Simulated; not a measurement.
# C₁₀H₁₈FNOTi: single points with varied inputs, part 2 of 2

Gaussian basis; the settings change from run to run.

**5. wB97M-V/def2-TZVPD**

This run has charge +1, multiplicity 2, restricted open-shell orbitals, high accuracy.

in.yaml reads:

```yaml
crystal:
  periodic: [false, false, false]
  atoms:
    - {symbol: C, position_ang: [-3.249960, -1.886525, -0.054437]}
    - {symbol: C, position_ang: [-3.064138, -0.518306, 0.577430]}
    - {symbol: C, position_ang: [-2.055353, 0.345517, -0.107671]}
    - {symbol: C, position_ang: [-1.398393, 1.457611, 0.471758]}
    - {symbol: C, position_ang: [-0.509701, 2.007326, -0.476918]}
    - {symbol: C, position_ang: [-0.596846, 1.223789, -1.644307]}
    - {symbol: C, position_ang: [-1.548277, 0.204176, -1.414734]}
    - {symbol: Ti, position_ang: [0.322420, -0.130222, 0.055564]}
    - {symbol: F, position_ang: [-0.155662, -1.135006, 1.471288]}
    - {symbol: O, position_ang: [0.989619, -1.224981, -1.236107]}
    - {symbol: C, position_ang: [1.972747, -2.207804, -1.068721]}
    - {symbol: N, position_ang: [1.916304, 0.676793, 0.680548]}
    - {symbol: C, position_ang: [2.925405, 1.223221, -0.185510]}
    - {symbol: C, position_ang: [1.979508, 1.199983, 2.021203]}
    - {symbol: H, position_ang: [-2.311954, -2.446371, -0.055528]}
    - {symbol: H, position_ang: [-3.987544, -2.469299, 0.500479]}
    - {symbol: H, position_ang: [-3.600870, -1.809002, -1.086312]}
    - {symbol: H, position_ang: [-2.765666, -0.635197, 1.623273]}
    - {symbol: H, position_ang: [-4.023064, 0.013730, 0.590385]}
    - {symbol: H, position_ang: [-1.530953, 1.798919, 1.489486]}
    - {symbol: H, position_ang: [0.137899, 2.858119, -0.324920]}
    - {symbol: H, position_ang: [-0.010279, 1.347866, -2.542434]}
    - {symbol: H, position_ang: [-1.792852, -0.585728, -2.108295]}
    - {symbol: H, position_ang: [2.789578, -1.857984, -0.424664]}
    - {symbol: H, position_ang: [2.387902, -2.476952, -2.045829]}
    - {symbol: H, position_ang: [1.548667, -3.111088, -0.615710]}
    - {symbol: H, position_ang: [2.825147, 2.314480, -0.300372]}
    - {symbol: H, position_ang: [2.865147, 0.772383, -1.178059]}
    - {symbol: H, position_ang: [3.930503, 1.031690, 0.215588]}
    - {symbol: H, position_ang: [1.838708, 2.292293, 2.046473]}
    - {symbol: H, position_ang: [1.215065, 0.741241, 2.651980]}
    - {symbol: H, position_ang: [2.956876, 0.985328, 2.475074]}
basis:
  gaussian: {orbitals: def2-TZVPD}
total_charge: 1
magnetization: {spin_polarized: false, initial_magnetization: 1}
hamiltonian: {xc: {name: wB97M-V}}
accuracy: high
output: {forces: true}
```

Started as:

```bash
dft run in.yaml --threads 11 --pin off --events-out ev --progress --plain --max-ram 174080MiB --backend cuda --devices 0, --max-vram 75GiB
```

Standard output, cut to the lines that bear on the results:

```text
Functional definition: wB97M-V
  name "wB97M-V"
  cite "Mardirossian & Head-Gordon, J. Chem. Phys. 144, 214110 (2016) doi:10.1063/1.4952647"
  cite "Becke, J. Chem. Phys. 107, 8554 (1997) doi:10.1063/1.475007"
  cite "Vydrov & Van Voorhis, J. Chem. Phys. 133, 244103 (2010) doi:10.1063/1.3521275"
  # Of w^i u^j: cxij and so on, Table III.
[...]
  gx(w, u) = 1 - cx + cx01*u + cx10*w
  gss(w, u) = css00 + css04*u^4 + css10*w + css20*w^2 + css43*w^4*u^3
  gos(w, u) = cos00 + cos10*w + (cos20 + cos21*u)*w^2 + (cos60 + cos61*u)*w^6
[...]
      + integral(e_c_pw_mod_opposite_spin*gos(b97_w_opposite, b97_u_opposite)) + vv10(b, c)
11595 factors; integrals over basis functions are off by at most 5.7e-8 eV
1289 factors; integrals over basis functions are off by at most 3.1e-9 eV
[...]
Atom 22 at    -1.792852    -0.585728    -2.108295 Å, force    -0.010461     0.032567     0.004464 eV/Å
Atom 23 at     2.789578    -1.857984    -0.424664 Å, force    -0.018978    -0.065149    -0.081412 eV/Å
Atom 24 at     2.387902    -2.476952    -2.045829 Å, force    -0.062853     0.079690     0.146346 eV/Å
Atom 25 at     1.548667    -3.111088    -0.615710 Å, force     0.020831     0.125199    -0.055991 eV/Å
Atom 26 at     2.825147     2.314480    -0.300372 Å, force    -0.140747    -0.201461     0.259434 eV/Å
Atom 27 at     2.865147     0.772383    -1.178059 Å, force    -0.059104     0.037369     0.100081 eV/Å
Atom 28 at     3.930503     1.031690     0.215588 Å, force    -0.163181     0.066698     0.087845 eV/Å
Atom 29 at     1.838708     2.292293     2.046473 Å, force     0.090015    -0.187974    -0.283573 eV/Å
Atom 30 at     1.215065     0.741241     2.651980 Å, force     0.026878     0.033846    -0.101865 eV/Å
Atom 31 at     2.956876     0.985328     2.475074 Å, force    -0.042211     0.071191    -0.173123 eV/Å
Dipole moment:     1.038583     0.775508     0.189852 e Å
```

Wall time 63 s (1 × H100 with 11 threads of AMD EPYC 7R13, shared host); peak host memory 5 GiB.

Largest force 4.942 eV/Å.

**6. LC-wPBE/STO-3G**

This run has relativity set to none.

in.yaml, as its differences from that of step 5:

```diff
@@ -36,7 +36,3 @@
 basis:
-  gaussian: {orbitals: def2-TZVPD}
-total_charge: 1
-magnetization: {spin_polarized: false, initial_magnetization: 1}
-hamiltonian: {xc: {name: wB97M-V}}
-accuracy: high
-output: {forces: true}
+  gaussian: {orbitals: STO-3G}
+hamiltonian: {xc: {name: LC-wPBE}, pseudopotentials: {relativity: none}}
```

Started as:

```bash
dft run in.yaml --threads 11 --pin off --events-out ev --progress --plain --max-ram 174080MiB --backend cpu
```

Standard output, cut to the lines that bear on the results:

```text
Functional definition: LC-wPBE
  name "LC-wPBE"
  cite "Vydrov & Scuseria, J. Chem. Phys. 125, 234109 (2006) doi:10.1063/1.2409292"
  cite "Heyd & Scuseria, J. Chem. Phys. 120, 7274 (2004) doi:10.1063/1.1668634"
  cite "Ernzerhof & Perdew, J. Chem. Phys. 109, 3313 (1998) doi:10.1063/1.476928"
  cite "Perdew, Burke & Ernzerhof, Phys. Rev. Lett. 77, 3865 (1996) doi:10.1103/PhysRevLett.77.3865"
  parent pbe
[...]
1446 factors; integrals over basis functions are off by at most 5.0e-5 eV
605 factors; integrals over basis functions are off by at most 2.4e-6 eV
[...]
mean field -39572.63949028 eV, -1454.2676779694 hartree, gradient 4.4e-5 eV, S^2 0.000000; 0 other end points of the search recorded, 0 dependent functions left out
reference -39572.63949029 eV, -1454.2676779697 hartree; 62, 62 occupied and 39, 39 virtual orbitals, 1446 factors
Total energy: -39572.63949029 eV, -1454.2676779697 hartree
```

Run time: 3 s. Hardware: 11 threads of AMD EPYC 7R13, shared host.

**7. B97M-V/aug-cc-pVDZ**

Set apart from the defaults: a grid of angular degree 23.

in.yaml, as its differences from that of step 6:

```diff
@@ -36,3 +36,4 @@
 basis:
-  gaussian: {orbitals: STO-3G}
-hamiltonian: {xc: {name: LC-wPBE}, pseudopotentials: {relativity: none}}
+  gaussian: {orbitals: aug-cc-pVDZ, final_grid: {core_spheres: 8, valence_spheres: 7, degree: 23}}
+hamiltonian: {xc: {name: B97M-V}}
+output: {forces: true}
```

Started as:

```bash
dft run in.yaml --threads 11 --pin off --events-out ev --progress --plain --max-ram 174080MiB --backend cuda --devices 0, --max-vram 75GiB
```

Standard output, cut to the lines that bear on the results:

```text
Functional definition: B97M-V
  name "B97M-V"
  cite "Mardirossian & Head-Gordon, J. Chem. Phys. 142, 074111 (2015) doi:10.1063/1.4907719"
  cite "Becke, J. Chem. Phys. 107, 8554 (1997) doi:10.1063/1.475007"
  cite "Vydrov & Van Voorhis, J. Chem. Phys. 133, 244103 (2010) doi:10.1063/1.3521275"
  # Of w^i u^j: cxij and so on, Table III.
[...]
  gx(w, u) = cx00 + cx01*u + cx02*u^2 + (cx10 + cx11*u)*w
  gss(w, u) = css00 + css02*u^2 + css10*w + (css32*w^3 + css42*w^4)*u^2
  gos(w, u) = cos00 + cos01*u + cos03*u^3 + cos10*w + cos32*w^3*u^2
[...]
      + integral(e_c_pw_mod_opposite_spin*gos(b97_w_opposite, b97_u_opposite)) + vv10(b, c)
4587 factors; their error is unknown
[...]
mean field -40033.40743628 eV, -1471.2005876652 hartree, gradient 3.4e-5 eV, S^2 0.000000; 0 other end points of the search recorded, 0 dependent functions left out
[...]
Atom 22 at    -1.792852    -0.585728    -2.108295 Å, force    -0.012075    -0.082537    -0.035932 eV/Å
Atom 23 at     2.789578    -1.857984    -0.424664 Å, force     0.044767     0.025705     0.045419 eV/Å
Atom 24 at     2.387902    -2.476952    -2.045829 Å, force     0.009022    -0.001479    -0.048047 eV/Å
Atom 25 at     1.548667    -3.111088    -0.615710 Å, force    -0.018306    -0.037473     0.039117 eV/Å
Atom 26 at     2.825147     2.314480    -0.300372 Å, force    -0.005776     0.088376     0.005722 eV/Å
Atom 27 at     2.865147     0.772383    -1.178059 Å, force    -0.001468    -0.028126    -0.038651 eV/Å
Atom 28 at     3.930503     1.031690     0.215588 Å, force     0.068123     0.001164     0.026171 eV/Å
Atom 29 at     1.838708     2.292293     2.046473 Å, force     0.010439     0.087838     0.007652 eV/Å
Atom 30 at     1.215065     0.741241     2.651980 Å, force    -0.049632    -0.026827     0.004040 eV/Å
Atom 31 at     2.956876     0.985328     2.475074 Å, force     0.061949    -0.012568     0.025034 eV/Å
Dipole moment:     0.145410     0.252605    -0.058823 e Å
```

Wall time 23 s (1 × H100 with 11 threads of AMD EPYC 7R13, shared host).

Largest force 0.401 eV/Å, dipole 1.43 D.

**8. B97M-V/cc-pVTZ**

This run has charge +1, multiplicity 2, high accuracy.

in.yaml, as its differences from that of step 7:

```diff
@@ -36,4 +36,7 @@
 basis:
-  gaussian: {orbitals: aug-cc-pVDZ, final_grid: {core_spheres: 8, valence_spheres: 7, degree: 23}}
+  gaussian: {orbitals: cc-pVTZ}
+total_charge: 1
+magnetization: {spin_polarized: true, initial_magnetization: 1}
 hamiltonian: {xc: {name: B97M-V}}
+accuracy: high
 output: {forces: true}
```

Same command.

Standard output, cut to the lines that bear on the results:

```text
Functional definition: B97M-V
  name "B97M-V"
  cite "Mardirossian & Head-Gordon, J. Chem. Phys. 142, 074111 (2015) doi:10.1063/1.4907719"
  cite "Becke, J. Chem. Phys. 107, 8554 (1997) doi:10.1063/1.475007"
  cite "Vydrov & Van Voorhis, J. Chem. Phys. 133, 244103 (2010) doi:10.1063/1.3521275"
  # Of w^i u^j: cxij and so on, Table III.
[...]
  gx(w, u) = cx00 + cx01*u + cx02*u^2 + (cx10 + cx11*u)*w
  gss(w, u) = css00 + css02*u^2 + css10*w + (css32*w^3 + css42*w^4)*u^2
  gos(w, u) = cos00 + cos01*u + cos03*u^3 + cos10*w + cos32*w^3*u^2
[...]
      + integral(e_c_pw_mod_opposite_spin*gos(b97_w_opposite, b97_u_opposite)) + vv10(b, c)
13309 factors; integrals over basis functions are off by at most 8.4e-8 eV
[...]
mean field -40029.81185423 eV, -1471.0684524621 hartree, gradient 3.5e-8 eV, S^2 0.764487; 6 other end points of the search recorded, 0 dependent functions left out
[...]
Atom 22 at    -1.792852    -0.585728    -2.108295 Å, force     0.028015     0.181418     0.128920 eV/Å
Atom 23 at     2.789578    -1.857984    -0.424664 Å, force    -0.175405    -0.106718    -0.175913 eV/Å
Atom 24 at     2.387902    -2.476952    -2.045829 Å, force    -0.146843     0.121991     0.278076 eV/Å
Atom 25 at     1.548667    -3.111088    -0.615710 Å, force     0.083454     0.252464    -0.120452 eV/Å
Atom 26 at     2.825147     2.314480    -0.300372 Å, force    -0.063057    -0.355198     0.227208 eV/Å
Atom 27 at     2.865147     0.772383    -1.178059 Å, force    -0.029582     0.118732     0.249495 eV/Å
Atom 28 at     3.930503     1.031690     0.215588 Å, force    -0.280501     0.104765    -0.020598 eV/Å
Atom 29 at     1.838708     2.292293     2.046473 Å, force     0.114345    -0.343216    -0.216448 eV/Å
Atom 30 at     1.215065     0.741241     2.651980 Å, force     0.157363     0.114423    -0.188525 eV/Å
Atom 31 at     2.956876     0.985328     2.475074 Å, force    -0.203434     0.110956    -0.185644 eV/Å
Dipole moment:     0.674852     0.688257     0.060133 e Å
```

It took 61 s on 1 × H100 with 11 threads of AMD EPYC 7R13, shared host; peak host memory 5.6 GiB.

Largest force 3.367 eV/Å, ⟨S²⟩ 0.764.

**9. The runs in one table**

```csv
level,charge,multiplicity,geometry,functions,energy (eV),time
BHLYP/STO-3G,0,1,relaxed,101,-39579.200,6 s
RPBE/def2-TZVPP,0,1,"relaxed, point charge",719,-40048.185,12 s
B3LYP/6-31G*,-1,2,shaken,267,-40005.152,38 s
wB97M-V/def2-TZVPD,1,2,relaxed,697,-40027.324,63 s
LC-wPBE/STO-3G,0,1,relaxed,101,-39572.639,3 s
B97M-V/aug-cc-pVDZ,0,1,relaxed,520,-40033.408,23 s
B97M-V/cc-pVTZ,1,2,relaxed,710,-40029.812,61 s
```

**10. Summary of results**

The summary covers parts 1 to 2.

```
                                         quantity                     value
                                             runs                         7
                                         quickest       LC-wPBE/STO-3G, 3 s
                                          slowest  wB97M-V/def2-TZVPD, 63 s
spread of total energies, same state and geometry                  460.8 eV
                  dipole, same state and geometry            0.36 to 1.43 D
```

In words: wB97M-V/def2-TZVPD took 21 times as long as LC-wPBE/STO-3G. The jobs differ in tasks and options as well as level. Total energies at one charge and spin differ by 461 eV between levels, so only differences within one level mean anything. At the PBE0-D4/def2-TZVP geometry and in the same state, runs without warnings or point charges leave forces up to 3.78 eV/Å (BHLYP/STO-3G).
